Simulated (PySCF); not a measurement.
# HSe (SMILES [SeH]) at UPBE/cc-pVTZ

Aim: the energy change on altering one bond length of HSe at UPBE/cc-pVTZ, from 2 runs. 

The results are computed with PySCF 2.14.0.

11 further runs of the same task are left out: 1 that didn't finish, 10 set aside as unsound or not needed. Runs told in other sessions of the task aren't counted.

### 1 The structure to begin with

HSe has 2 atoms, charge 0, and is taken as a doublet. SMILES: `[SeH]`. Geometry: relaxed at PBE0-D4/def2-TZVP.

Bond lengths: Se1–H2 1.471 Å.

### 2 The energy at UPBE/cc-pVTZ

The input, input.py:

```python
from pyscf import gto, dft

mol = gto.M(
    atom='Se -0.624700 0.225700 -0.315900; H 0.624700 -0.225700 0.315900',
    max_memory=1860,
    basis='cc-pvtz',
    spin=1,
    verbose=4,
)

myscf = dft.UKS(mol)
myscf.xc = 'pbe'
myscf.grids.level = 5
myscf.conv_tol = 1e-10
myscf.kernel()
if not myscf.converged:
    myscf = myscf.newton().run(myscf.mo_coeff, myscf.mo_occ)

e_final = myscf.e_tot
print(f'total energy: {e_final:.8f} hartree')
```

Run with:

```console
$ OMP_NUM_THREADS=1 python input.py
```

The program printed:

```text
PySCF version 2.14.0

[INPUT] num. atoms = 2
[INPUT] num. electrons = 35
[INPUT] charge = 0
[INPUT] spin (= nelec alpha-beta = 2S) = 1
[INPUT] symmetry False subgroup None
[INPUT] Mole.unit = angstrom
[INPUT] Symbol           X                Y                Z      unit          X                Y                Z       unit  Magmom
[INPUT]  1 Se    -0.624700000000   0.225700000000  -0.315900000000 AA   -1.180511910016   0.426511186314  -0.596964482750 Bohr   0.0
[INPUT]  2 H      0.624700000000  -0.225700000000   0.315900000000 AA    1.180511910016  -0.426511186314   0.596964482750 Bohr   0.0

nuclear repulsion = 12.2308908036125
number of shells = 16
number of NR pGTOs = 127
number of NR cGTOs = 57
basis = cc-pvtz
ecp = {}

******** <class 'pyscf.dft.uks.UKS'> ********
method = UKS
initial guess = minao
damping factor = 0
level_shift factor = 0
DIIS = <class 'pyscf.scf.diis.CDIIS'>
diis_start_cycle = 1
diis_space = 8
diis_damp = 0
SCF conv_tol = 1e-10
SCF conv_tol_grad = None
SCF max_cycles = 50
direct_scf = True
direct_scf_tol = 1e-13
number electrons alpha = 18  beta = 17
XC library pyscf.dft.libxc version 7.0.0
    S. Lehtola, C. Steigemann, M. J.T. Oliveira, and M. A.L. Marques.,  SoftwareX 7, 1–5 (2018)
XC functionals = pbe
    J. P. Perdew, K. Burke, and M. Ernzerhof.,  Phys. Rev. Lett. 77, 3865 (1996)
    J. P. Perdew, K. Burke, and M. Ernzerhof.,  Phys. Rev. Lett. 78, 1396 (1997)
    J. P. Perdew, K. Burke, and M. Ernzerhof.,  Phys. Rev. Lett. 77, 3865 (1996)
    J. P. Perdew, K. Burke, and M. Ernzerhof.,  Phys. Rev. Lett. 78, 1396 (1997)
radial grids:
    Treutler-Ahlrichs [JCP 102, 346 (1995); DOI:10.1063/1.469408] (M4) radial grids

becke partition: Becke, JCP 88, 2547 (1988); DOI:10.1063/1.454033
pruning grids: <function nwchem_prune>
grids dens level: 5
symmetrized grids: False
atomic radii adjust function: <function treutler_atomic_radii_adjust>
small_rho_cutoff = 0
Set gradient conv threshold to 1e-05
tot grids = 68280
init E= -2400.8841991573
[... the frontier-level lines of each cycle are left out ...]



cycle= 1 E= -2401.7853561755  delta_E= -0.901  |g|= 0.195  |ddm|= 0.852



cycle= 2 E= -2401.79078655257  delta_E= -0.00543  |g|= 0.125  |ddm|= 0.205
cycle= 3 E= -2401.79364477552  delta_E= -0.00286  |g|= 0.0138  |ddm|= 0.0787
cycle= 4 E= -2401.79374646462  delta_E= -0.000102  |g|= 0.00578  |ddm|= 0.0165
cycle= 5 E= -2401.79376959635  delta_E= -2.31e-05  |g|= 0.00195  |ddm|= 0.00616
cycle= 6 E= -2401.79377184106  delta_E= -2.24e-06  |g|= 0.000408  |ddm|= 0.00238
cycle= 7 E= -2401.79377194858  delta_E= -1.08e-07  |g|= 3.25e-05  |ddm|= 0.000442
cycle= 8 E= -2401.79377195002  delta_E= -1.43e-09  |g|= 8.94e-06  |ddm|= 6.1e-05
cycle= 9 E= -2401.79377195012  delta_E= -1.01e-10  |g|= 1.35e-06  |ddm|= 1.58e-05
cycle= 10 E= -2401.79377195013  delta_E= -8.64e-12  |g|= 1.9e-07  |ddm|= 3.42e-06
Extra cycle  E= -2401.79377195012  delta_E= 9.09e-12  |g|= 8.4e-08  |ddm|= 4.26e-07
converged SCF energy = -2401.79377195012  <S^2> = 0.75278556  2S+1 = 2.0027836
total energy: -2401.79377195 hartree
```

It took 5.4 s on 1 thread of Arm Neoverse V1, shared host; peak memory 0.28 GiB.

### 3 The distorted shape at the same level

The input, input.xyz:

```xyz
2
HSe
Se    -0.812122     0.293414    -0.410676
H      0.624700    -0.225700     0.315900
```

The input, run.py:

```python
from pyscf import gto, dft

mol = gto.M(
    atom='input.xyz',
    spin=1,
    verbose=4,
    basis='cc-pvtz',
    max_memory=1860,
)

mf = dft.UKS(mol, xc='pbe')
mf.grids.level = 5
mf.conv_tol = 1e-10
mf.kernel()
if not mf.converged:
    mf = mf.newton().run(mf.mo_coeff, mf.mo_occ)

e_tot = mf.e_tot
print('E(%s) = %.9f' % ('PBE', e_tot))
```

Run with:

```console
$ OMP_NUM_THREADS=1 python run.py
```

The program printed:

```text
PySCF version 2.14.0

[INPUT] num. atoms = 2
[INPUT] num. electrons = 35
[INPUT] charge = 0
[INPUT] spin (= nelec alpha-beta = 2S) = 1
[INPUT] symmetry False subgroup None
[INPUT] Mole.unit = angstrom
[INPUT] Symbol           X                Y                Z      unit          X                Y                Z       unit  Magmom
[INPUT]  1 Se    -0.812122000000   0.293414000000  -0.410676000000 AA   -1.534688159734   0.554472101113  -0.776065165932 Bohr   0.0
[INPUT]  2 H      0.624700000000  -0.225700000000   0.315900000000 AA    1.180511910016  -0.426511186314   0.596964482750 Bohr   0.0

nuclear repulsion = 10.635469226268
number of shells = 16
number of NR pGTOs = 127
number of NR cGTOs = 57
basis = cc-pvtz
ecp = {}

******** <class 'pyscf.dft.uks.UKS'> ********
method = UKS
initial guess = minao
damping factor = 0
level_shift factor = 0
DIIS = <class 'pyscf.scf.diis.CDIIS'>
diis_start_cycle = 1
diis_space = 8
diis_damp = 0
SCF conv_tol = 1e-10
SCF conv_tol_grad = None
SCF max_cycles = 50
direct_scf = True
direct_scf_tol = 1e-13
number electrons alpha = 18  beta = 17
XC library pyscf.dft.libxc version 7.0.0
    S. Lehtola, C. Steigemann, M. J.T. Oliveira, and M. A.L. Marques.,  SoftwareX 7, 1–5 (2018)
XC functionals = pbe
    J. P. Perdew, K. Burke, and M. Ernzerhof.,  Phys. Rev. Lett. 77, 3865 (1996)
    J. P. Perdew, K. Burke, and M. Ernzerhof.,  Phys. Rev. Lett. 78, 1396 (1997)
    J. P. Perdew, K. Burke, and M. Ernzerhof.,  Phys. Rev. Lett. 77, 3865 (1996)
    J. P. Perdew, K. Burke, and M. Ernzerhof.,  Phys. Rev. Lett. 78, 1396 (1997)
radial grids:
    Treutler-Ahlrichs [JCP 102, 346 (1995); DOI:10.1063/1.469408] (M4) radial grids

becke partition: Becke, JCP 88, 2547 (1988); DOI:10.1063/1.454033
pruning grids: <function nwchem_prune>
grids dens level: 5
symmetrized grids: False
atomic radii adjust function: <function treutler_atomic_radii_adjust>
small_rho_cutoff = 0
Set gradient conv threshold to 1e-05
tot grids = 68280
init E= -2400.81427079183
[... the frontier-level lines of each cycle are left out ...]



cycle= 1 E= -2401.77222004067  delta_E= -0.958  |g|= 0.198  |ddm|= 0.811



cycle= 2 E= -2401.77598687585  delta_E= -0.00377  |g|= 0.131  |ddm|= 0.226
cycle= 3 E= -2401.78104087613  delta_E= -0.00505  |g|= 0.0383  |ddm|= 0.124
cycle= 4 E= -2401.78224283293  delta_E= -0.0012  |g|= 0.00932  |ddm|= 0.0424
cycle= 5 E= -2401.78229382852  delta_E= -5.1e-05  |g|= 0.0025  |ddm|= 0.0101
cycle= 6 E= -2401.78229761115  delta_E= -3.78e-06  |g|= 0.000486  |ddm|= 0.00284
cycle= 7 E= -2401.78229786716  delta_E= -2.56e-07  |g|= 0.000106  |ddm|= 0.00065
cycle= 8 E= -2401.78229789936  delta_E= -3.22e-08  |g|= 2.51e-05  |ddm|= 0.000338
cycle= 9 E= -2401.78229790046  delta_E= -1.1e-09  |g|= 3.31e-06  |ddm|= 5.88e-05
cycle= 10 E= -2401.78229790048  delta_E= -2.77e-11  |g|= 4.34e-07  |ddm|= 8.54e-06
Extra cycle  E= -2401.78229790048  delta_E= 3.64e-12  |g|= 1.63e-07  |ddm|= 8.98e-07
converged SCF energy = -2401.78229790048  <S^2> = 0.75343378  2S+1 = 2.0034308
E(PBE) = -2401.782297900
```

Run time: 5.4 s. Hardware: 1 thread of Arm Neoverse V1, shared host; peak memory 0.28 GiB.

### 4 Summary of results

At UPBE/cc-pVTZ:

| quantity | value |
| --- | --- |
| first shape: total energy | -2401.79377 Eh |
| first shape: dipole moment | 0.57 D |
| first shape: HOMO energy (highest over α and β) | -5.81 eV |
| first shape: LUMO energy (lowest over α and β) | -5.57 eV |
| first shape: ⟨S²⟩ | 0.753 |
| distorted shape: total energy | -2401.78230 Eh |
| distorted shape: dipole moment | 0.45 D |
| distorted shape: HOMO energy (highest over α and β) | -5.80 eV |
| distorted shape: LUMO energy (lowest over α and β) | -5.54 eV |
| distorted shape: ⟨S²⟩ | 0.753 |
| energy change with the Se1–H2 bond stretched from 1.471 to 1.692 Å | 0.312 eV |

With the Se1–H2 bond stretched from 1.471 to 1.692 Å the energy rises by 0.31 eV (30.1 kJ/mol). The first shape isn't relaxed at this level, so the change isn't measured from a minimum.
